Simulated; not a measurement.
**LuSe: response to strain**

LuSe is deformed so: zz strain of -1 %. What stress and forces result, by LAPW, PAW and all-electron datasets made for the crystal?

Computed with an electronic-structure code (DFT PBEsol, scalar-relativistic, unless a step's input says otherwise).

### 1 The starting structure

It takes space group Fm-3m (No. 225, cubic). The conventional cell has a = 5.576 Å, b = 5.576 Å, c = 5.576 Å, α = 90.00°, β = 90.00°, γ = 90.00°. Lu (site symmetry m-3m) is surrounded by 6 Se at 2.79 Å. Se (site symmetry m-3m) has 6 Lu at 2.79 Å as nearest neighbours.

As a file:

```cif
data_structure
_symmetry_space_group_name_H-M 'P 1'
_symmetry_Int_Tables_number 1
_cell_length_a 3.9428
_cell_length_b 3.9428
_cell_length_c 3.9428
_cell_angle_alpha 60.000
_cell_angle_beta 60.000
_cell_angle_gamma 60.000
_cell_volume 43.34
loop_
_atom_site_label
_atom_site_type_symbol
_atom_site_fract_x
_atom_site_fract_y
_atom_site_fract_z
_atom_site_occupancy
Lu1 Lu 0.00000 0.00000 0.00000 1
Se1 Se 0.50000 0.50000 0.50000 1
```

Atoms are numbered in the order of the input: Lu1, Se2.

### 2 After the deformation

Space group Fm-3m before, I4/mmm after.

### 3 LAPW, all electrons

Input file input.yaml:

```yaml
crystal:
  lattice:
    - [0.0, 2.788, 2.76012]
    - [2.788, 0.0, 2.76012]
    - [2.788, 2.788, 0.0]
  atoms:
    - { symbol: Lu, position: [0.0, 0.0, 0.0] }
    - { symbol: Se, position: [0.5, 0.5, 0.5] }
kpoints:
  mp_grid: { grid: [9, 9, 9] }
  band_path:
    path:
      - [0.0, 0.0, 0.0]
      - [0.0, 0.5, 0.5]
      - [0.25, 0.75, 0.5]
      - [0.0, 0.5, 0.0]
      - [0.0, 0.0, 0.0]
      - [0.5, 0.5, 0.0]
      - [0.3775380063, 0.6224619937, 0.0]
      - [-0.3775380063, 0.3775380063, 0.0]
      - [0.0, 0.0, 0.0]
    npoints: 5
scf:
  occupations: { method: fermi_dirac, width: 0.02 }
hamiltonian:
  xc: pbesol
  pseudopotentials: { kind: all_electron, lapw: { basis_error: 0.001 } }
output:
  forces: true
  stress: true
  eigenvalues: true
```

The run is started by

```
dft run input.yaml --threads 1 --pin off --max-ram 3072MiB --backend cpu --events-out ev --progress --plain --runs-dir out
```

The log of the run:

```text
LAPW: plane waves up to 8.231 Å⁻¹, error target 1.0e-3 eV per atom; small_component_spin mean_spin; Se in spheres of 1.290 Å, 24 of its electrons in bands, Dirac shells []; Lu in spheres of 1.470 Å, 41 of its electrons in bands, Dirac shells []
Engine: dft
Pseudopotentials: kind: all_electron
Pseudopotential: Lu, LAPW, valence charge 41, Koelling and Harmon's equation, gaussian nucleus
Pseudopotential: Se, LAPW, valence charge 24, Koelling and Harmon's equation, gaussian nucleus
Functional definition: PBEsol
  exchange = pbesol_x
  correlation = pbesol_c
Crystal: 2 atoms, lattice volume = 42.909 Å³
Basis set: ecut = 258.1229833892369 eV, 411 PW (Γ), exchange–correlation at level 2
Bands: 39, of which v1, the nominal top of the filled ones, is band 33 counted from 1 (32 counted from 0)
Symmetry: 16 space group operations
Space group: I4/mmm (ITA 139), of the structure as read, at distance tolerance 3.5e-5 Å
k-points: 75 of 729
Non-local potential: Lu, projectors of the file, none
Non-local potential: Se, projectors of the file, none
Initial density: superposition of atomic densities (chi_scale 0.1, normalization cell, long waves kept (reshape's long-wave potential 0.00 eV rms))
Initial wavefunctions: plane waves of lowest kinetic energy (no species holds an atomic orbital)
Functional: x = pbesol(κ = 0.804, μ = 0.12345679012345678), c = pbesol(β = 0.046)
iter 1 solved again at ethr=5.20e-4 eV; its pass at ethr=1.00e-1 eV (dr2=3.38e-1 eV) is discarded
SCF iter   1: F=—  HF=-462206.325174 eV  |F-HF|=—  |Δ(HF+E_count)|=         —  Δρ=2.00e-2  dr2=3.38e-1  ethr=5.20e-4  ⟨swp⟩=2.4  Hψ=17786  notcnv=0
preconditioner: auto → LDOS  [metal: Δε(μ)=0.026 eV  Ē_g=14.143 eV  σ=0.020 eV  W_gap=0.29  n_scr=14 (ndim 8)  ℏωp=30.5 eV  f_vac=0.016  D(μ)=1.78/eV (n_scr^D=14)  β→1.0]
iter 2 solved again at ethr=3.68e-5 eV; its pass at ethr=5.20e-4 eV (dr2=2.39e-2 eV) is discarded
SCF iter   2: F=—  HF=-462206.350969 eV  |F-HF|=—  |Δ(HF+E_count)|=   2.58e-2  Δρ=6.47e-3  dr2=2.39e-2  ethr=3.68e-5  ⟨swp⟩=2.0  Hψ=15297  notcnv=0
SCF iter   3: F=—  HF=-462206.199781 eV  |F-HF|=—  |Δ(HF+E_count)|=   1.51e-1  Δρ=5.95e-3  dr2=2.40e-2  ethr=3.68e-5  ⟨swp⟩=3.0  Hψ=9594  notcnv=0
SCF iter   4: F=—  HF=-462206.192035 eV  |F-HF|=—  |Δ(HF+E_count)|=   7.75e-3  Δρ=2.35e-3  dr2=3.03e-3  ethr=3.68e-5  ⟨swp⟩=2.0  Hψ=8823  notcnv=0
SCF iter   5: F=—  HF=-462206.191699 eV  |F-HF|=—  |Δ(HF+E_count)|=         —  Δρ=7.23e-4  dr2=2.27e-4  ethr=4.66e-6  ⟨swp⟩=2.0  Hψ=8876  notcnv=0
the basis was enlarged: its passes take 102.0 KiB over the memory plan, 1 of 1 planned eigensolver slots
SCF iter   6: F=—  HF=-462206.191657 eV  |F-HF|=—  |Δ(HF+E_count)|=   4.18e-5  Δρ=1.76e-4  dr2=1.02e-5  ethr=3.49e-7  ⟨swp⟩=2.3  Hψ=8776  notcnv=0
SCF iter   7: F=—  HF=-462206.191663 eV  |F-HF|=—  |Δ(HF+E_count)|=   5.36e-6  Δρ=3.02e-5  dr2=3.01e-7  ethr=1.56e-8  ⟨swp⟩=3.0  Hψ=8937  notcnv=0
SCF iter   8: F=-462206.191663 eV  HF=-462206.191663 eV  |F-HF|=3.09e-9  |Δ(HF+E_count)|=   3.03e-7  Δρ=4.15e-6  dr2=5.24e-9  ethr=4.63e-10  ⟨swp⟩=3.0  Hψ=8922  notcnv=0
SCF 1 converged in 8 iterations: F = -462206.191663 eV  dr2 = 5.24e-9
NSCF: frozen V_eff on 41 k-points
SCF converged after 8 iterations
Free energy (F): -462206.191663 eV
Harris-Foulkes:  -462206.191663 eV  (|F-HF|=3.09e-9)
Internal energy: -462206.189403 eV  (E = F + TS)
E sigma→0 (E₀):  -462206.190533 eV
Entropy (-TS):   -0.002260 eV (-1.130 meV/atom)
Fermi energy:    17.473426 eV
--- Per-component energies (eV) ---
  E_band       = -5102.692710
  E_kinetic    = 506978.895325
  E_xc         = -10440.490789
  E_electrostatic = -958744.593939  (all electrons and nuclei)
  E_smearing   = -0.002260  (= −TS)
  E_closure    = 0.000000  (closes the sum)
  E_atoms      = -462194.182295  (free atoms, spherical and without spin; not in F)
  Σ components = -462206.191663   (vs F -462206.191663, Δ=0.00e0)
  Basis errors (estimates in eV, not in F): energy 3.2e-4 per atom: plane waves 3.0e-4 (1.7e-4 summed), levels above the bands 1.4e-153, relativity 2.9e-8, radial functions 2.2e-5, core shells 2.3e-8; eigenvalues (radial functions only) 1.7e-6; not estimated: angular momenta, meshes, grids; target (lapw.basis_error) 1.0e-3; muffin-tin radii Se 1.290 Å, Lu 1.470 Å
--- Forces (eV/Å), atoms counted from 1 ---
  atom   1  Lu     0.00000000    -0.00000000     0.00000000
  atom   2  Se    -0.00000000     0.00000000    -0.00000000
  max |Σ_I F_I| component: 7.89e-31 eV/Å
--- Stress (GPa, compression-positive) ---
       -0.878730       0.000000       0.000000
        0.000000      -0.878730       0.000000
        0.000000       0.000000       0.996968
  P = ⅓ Tr σ = -0.2535 GPa (-2.535 kbar)
--- Band table (eV; the first three rows and the last of 75) ---
  k-point 0: bands = ["-336.2220", "-336.2220", "-336.2193", "-191.7949", "-170.4234", "-170.4205", "-170.4178", "-170.4154", "-170.4154", "-131.4620", "-131.4620", "-131.4578", "-39.8174", "-31.9125", "-31.9096", "-31.8990", "-31.8962", "-31.8962", "-10.5031", "-10.5031", "-10.5006", "1.5339", "11.2332", "11.2334", "11.2334", "11.3741", "11.4167", "11.4167", "11.4179", "14.5273", "14.5273", "14.5559", "17.1753", "17.1753", "17.2685", "17.7367", "18.1046", "18.1932", "23.9614"]
  k-point 1: bands = ["-336.2220", "-336.2220", "-336.2193", "-191.7949", "-170.4234", "-170.4205", "-170.4178", "-170.4154", "-170.4154", "-131.4620", "-131.4620", "-131.4578", "-39.8168", "-31.9126", "-31.9096", "-31.8990", "-31.8962", "-31.8962", "-10.5269", "-10.5050", "-10.5029", "1.6669", "11.2054", "11.2419", "11.2420", "11.3769", "11.4116", "11.4122", "11.4174", "13.5727", "14.0866", "14.1050", "17.3085", "17.4470", "17.5024", "18.6873", "18.7389", "18.8942", "24.5315"]
  k-point 2: bands = ["-336.2220", "-336.2220", "-336.2193", "-191.7949", "-170.4234", "-170.4205", "-170.4178", "-170.4154", "-170.4154", "-131.4620", "-131.4620", "-131.4578", "-39.8152", "-31.9126", "-31.9096", "-31.8989", "-31.8961", "-31.8961", "-10.5883", "-10.5097", "-10.5066", "2.0245", "11.0510", "11.2698", "11.2699", "11.3840", "11.3994", "11.3996", "11.4179", "12.1652", "13.3166", "13.3298", "17.4862", "18.0976", "18.1326", "20.2005", "20.2535", "20.5955", "25.3204"]
  k-point 74: bands = ["-336.2220", "-336.2220", "-336.2193", "-191.7949", "-170.4234", "-170.4205", "-170.4178", "-170.4154", "-170.4154", "-131.4620", "-131.4620", "-131.4578", "-39.8105", "-31.9123", "-31.9089", "-31.8991", "-31.8956", "-31.8956", "-10.6537", "-10.5791", "-10.5648", "2.5127", "11.2407", "11.2649", "11.3323", "11.3800", "11.3917", "11.3918", "11.4159", "11.4544", "12.7567", "13.2223", "15.5345", "19.0313", "19.8211", "21.1066", "21.1288", "21.7159", "25.4380"]
```

It took 20 s on 1 thread of Intel Xeon 6975P-C (Granite Rapids), shared host; peak memory 0.5 GiB.

Result: pressure -0.25 GPa; no gap.

### 4 PAW on the default files

Input file input.yaml:

```yaml
crystal:
  lattice:
    - [0.0, 2.788, 2.76012]
    - [2.788, 0.0, 2.76012]
    - [2.788, 2.788, 0.0]
  atoms:
    - { symbol: Lu, position: [0.0, 0.0, 0.0] }
    - { symbol: Se, position: [0.5, 0.5, 0.5] }
kpoints:
  mp_grid: { grid: [9, 9, 9] }
scf:
  occupations: { method: fermi_dirac, width: 0.02 }
hamiltonian:
  xc: pbesol
  pseudopotentials: { kind: paw }
output:
  forces: true
  stress: true
  eigenvalues: true
  efg: { contact_densities: true }
```

The run is started by

```
dft run input.yaml --threads 1 --pin off --max-ram 3072MiB --backend cpu --events-out ev --progress --plain --runs-dir out
```

The log of the run:

```text
Lu: output.efg is read without spin–orbit coupling, which moves field gradients at and beside such atoms by some per cent and up to a factor of two; PAW files take it under magnetization.noncollinear and magnetization.spin_orbit
[... 1 set-up line as earlier in the session ...]
Pseudopotentials: kind: paw
Pseudopotential: Lu, paw, valence charge 25, recommended cutoff 420 eV (normal)
Pseudopotential: Se, paw, valence charge 16, recommended cutoff 420 eV (normal)
[... 3 set-up lines as earlier in the session ...]
Crystal: 2 atoms, lattice volume = 42.909 Å³
Basis set: ecut = 420 eV, 869 PW (Γ), exchange–correlation on 54×54×54 points (8 copies of the dense FFT grid, shifted against one another)
Bands: 25, of which v1, the nominal top of the filled ones, is band 21 counted from 1 (20 counted from 0)
[... 2 set-up lines as earlier in the session ...]
k-points: 75 of 729
Non-local potential: Lu, projectors of the file, l = 0: 3, l = 1: 2, l = 2: 2, l = 3: 3
Non-local potential: Se, projectors of the file, l = 0: 2, l = 1: 2, l = 2: 3, l = 3: 1
PAW form: soft (Blöchl's): semilocal exchange-correlation on the pseudo side does not see the compensation charge
PAW frozen core: Lu, regenerated for the run's functional, and the local potential with it (the file was generated under x = pbe(κ = 0.804, μ = 0.2195149727645171), c = pbe(β = 0.06672455060314922))
PAW frozen core: Se, regenerated for the run's functional, and the local potential with it (the file was generated under x = pbe(κ = 0.804, μ = 0.2195149727645171), c = pbe(β = 0.06672455060314922))
PAW one-centre angular grid: Lu, 590 points (default); XC on 64 Gauss nodes
PAW one-centre angular grid: Se, 590 points (default); XC on 64 Gauss nodes
Initial density: superposition of atomic densities (neutral atoms: chi_scale 0, normalization atom), corrected by the library's trained network
Initial wavefunctions: pseudopotential atomic-orbital guess
[... 1 set-up line as earlier in the session ...]
SCF iter   1: F=—  HF=-20038.937901 eV  |F-HF|=—  |Δ(HF+E_count)|=         —  Δρ=2.40e-3  dr2=3.25e-3  ethr=1.77e-3  ⟨swp⟩=5.5  Hψ=9156  notcnv=0
preconditioner: auto → Kerker (q_TF=auto, 2.708 Å⁻¹)  [metal: Δε(μ)=0.010 eV  Ē_g=13.391 eV  σ=0.020 eV  W_gap=0.12  n_scr=14 (ndim 8)  ℏωp=30.5 eV  f_vac=0.000  D(μ)=1.89/eV (n_scr^D=14)]
SCF iter   2: F=—  HF=-20038.934498 eV  |F-HF|=—  |Δ(HF+E_count)|=   3.40e-3  Δρ=1.43e-3  dr2=1.09e-3  ethr=7.93e-6  ⟨swp⟩=3.5  Hψ=5973  notcnv=0  defer=20
SCF iter   3: F=—  HF=-20038.934407 eV  |F-HF|=—  |Δ(HF+E_count)|=   9.09e-5  Δρ=7.19e-4  dr2=2.38e-4  ethr=2.66e-6  ⟨swp⟩=2.2  Hψ=2886  notcnv=0  defer=20
SCF iter   4: F=—  HF=-20038.934300 eV  |F-HF|=—  |Δ(HF+E_count)|=   1.07e-4  Δρ=3.29e-4  dr2=5.40e-5  ethr=5.80e-7  ⟨swp⟩=3.1  Hψ=4025  notcnv=0  defer=20
SCF iter   5: F=—  HF=-20038.934284 eV  |F-HF|=—  |Δ(HF+E_count)|=   1.55e-5  Δρ=1.20e-4  dr2=2.72e-6  ethr=1.32e-7  ⟨swp⟩=2.6  Hψ=3637  notcnv=0  defer=20
SCF iter   6: F=—  HF=-20038.934286 eV  |F-HF|=—  |Δ(HF+E_count)|=   1.69e-6  Δρ=2.63e-5  dr2=1.49e-7  ethr=6.63e-9  ⟨swp⟩=2.3  Hψ=3477  notcnv=0  defer=20
SCF iter   7: F=-20038.934286 eV  HF=-20038.934286 eV  |F-HF|=4.44e-10  |Δ(HF+E_count)|=   1.42e-8  Δρ=5.93e-6  dr2=1.78e-8  ethr=2.44e-10  ⟨swp⟩=9.1  Hψ=11838  notcnv=0
SCF 1 converged in 7 iterations: F = -20038.934286 eV  dr2 = 1.78e-8
SCF converged after 7 iterations
Free energy (F): -20038.934286 eV
Harris-Foulkes:  -20038.934286 eV  (|F-HF|=4.44e-10)
Internal energy: -20038.932026 eV  (E = F + TS)
E sigma→0 (E₀):  -20038.933156 eV
Entropy (-TS):   -0.002260 eV (-1.130 meV/atom)
Fermi energy:    16.269615 eV
--- Per-component energies (eV) ---
  E_band       = -258.098063
  E_kinetic    = 543.254178
  E_local      = -8531.580453  (includes V_loc(G=0)·N_el)
  E_nonlocal   = -11.561555
  E_hartree    = 3766.771991
  E_xc         = -322.838396
  E_vxc        = -359.686466  (∫ρ·V_xc dr)
  E_paw        = -9122.871907  (= ΣΔE_a)
  E_vpaw       = 567.924509  (= ΣTr[D̂ρ^β])
  E_aug_tail   = -0.000558  (compensation charges beyond the density's cutoff)
  E_ewald      = -6362.305944
  E_core_change = 2.200618  (= ΣΔE_core)
  E_smearing   = -0.002260  (= −TS)
  E_closure    = 0.000000  (closes the sum)
  Σ components = -20038.934286   (vs F -20038.934286, Δ=0.00e0)
--- Forces (eV/Å), atoms counted from 1 ---
  atom   1  Lu     0.00000000     0.00000000    -0.00000000
  atom   2  Se     0.00000000     0.00000000     0.00000000
  max |Σ_I F_I| component: 1.58e-29 eV/Å
--- Stress (GPa, compression-positive) ---
       -0.893281       0.000000       0.000000
        0.000000      -0.893281      -0.000000
        0.000000       0.000000       0.983383
  P = ⅓ Tr σ = -0.2677 GPa (-2.677 kbar)
--- PAW observables at the nuclei: V_zz in 10²¹ V/m², potentials from the cell's mean, atoms counted from 1 ---
  atom   1  Lu V_zz =    -2.280632   η = 0.0000   by run symmetry: allowed
            electrostatic potential = -13870.566192 V   contact ρ = 6955968.820625 e/Å³
  atom   2  Se V_zz =    -1.090743   η = 0.0000   by run symmetry: allowed
            electrostatic potential = -4716.445563 V   contact ρ = 262383.138174 e/Å³
--- Band table (eV; the first three rows and the last of 75) ---
  k-point 0: bands = ["-41.0172", "-33.1246", "-33.1216", "-33.1112", "-33.1083", "-33.1083", "-11.7043", "-11.7043", "-11.7018", "0.3301", "10.0392", "10.0394", "10.0394", "10.1807", "10.2233", "10.2233", "10.2245", "13.3242", "13.3242", "13.3528", "15.9714", "15.9714", "16.0646", "16.5321", "16.9013"]
  k-point 1: bands = ["-41.0166", "-33.1246", "-33.1216", "-33.1112", "-33.1083", "-33.1083", "-11.7282", "-11.7062", "-11.7041", "0.4631", "10.0111", "10.0479", "10.0480", "10.1835", "10.2182", "10.2188", "10.2240", "12.3699", "12.8835", "12.9019", "16.1046", "16.2431", "16.2985", "17.4831", "17.5355"]
  k-point 2: bands = ["-41.0150", "-33.1246", "-33.1217", "-33.1111", "-33.1083", "-33.1082", "-11.7896", "-11.7109", "-11.7077", "0.8209", "9.8543", "10.0757", "10.0759", "10.1906", "10.2060", "10.2062", "10.2245", "10.9647", "12.1134", "12.1266", "16.2824", "16.8937", "16.9286", "18.9969", "19.0498"]
  k-point 74: bands = ["-41.0102", "-33.1244", "-33.1209", "-33.1113", "-33.1078", "-33.1078", "-11.8552", "-11.7804", "-11.7661", "1.3091", "10.0462", "10.0707", "10.1348", "10.1866", "10.1983", "10.1984", "10.2225", "10.2547", "11.5541", "12.0193", "14.3311", "17.8280", "18.6172", "19.9016", "19.9239"]
```

Run time: 5.4 s. Hardware: 1 thread of Intel Xeon 6975P-C (Granite Rapids), shared host; peak memory 0.5 GiB.

This run gives: pressure -0.27 GPa; no gap; Vzz Lu1 -2.28 (η = 0.00), Se2 -1.09 (η = 0.00) (10²¹ V/m²).

(Continued in part 2 of 2.)
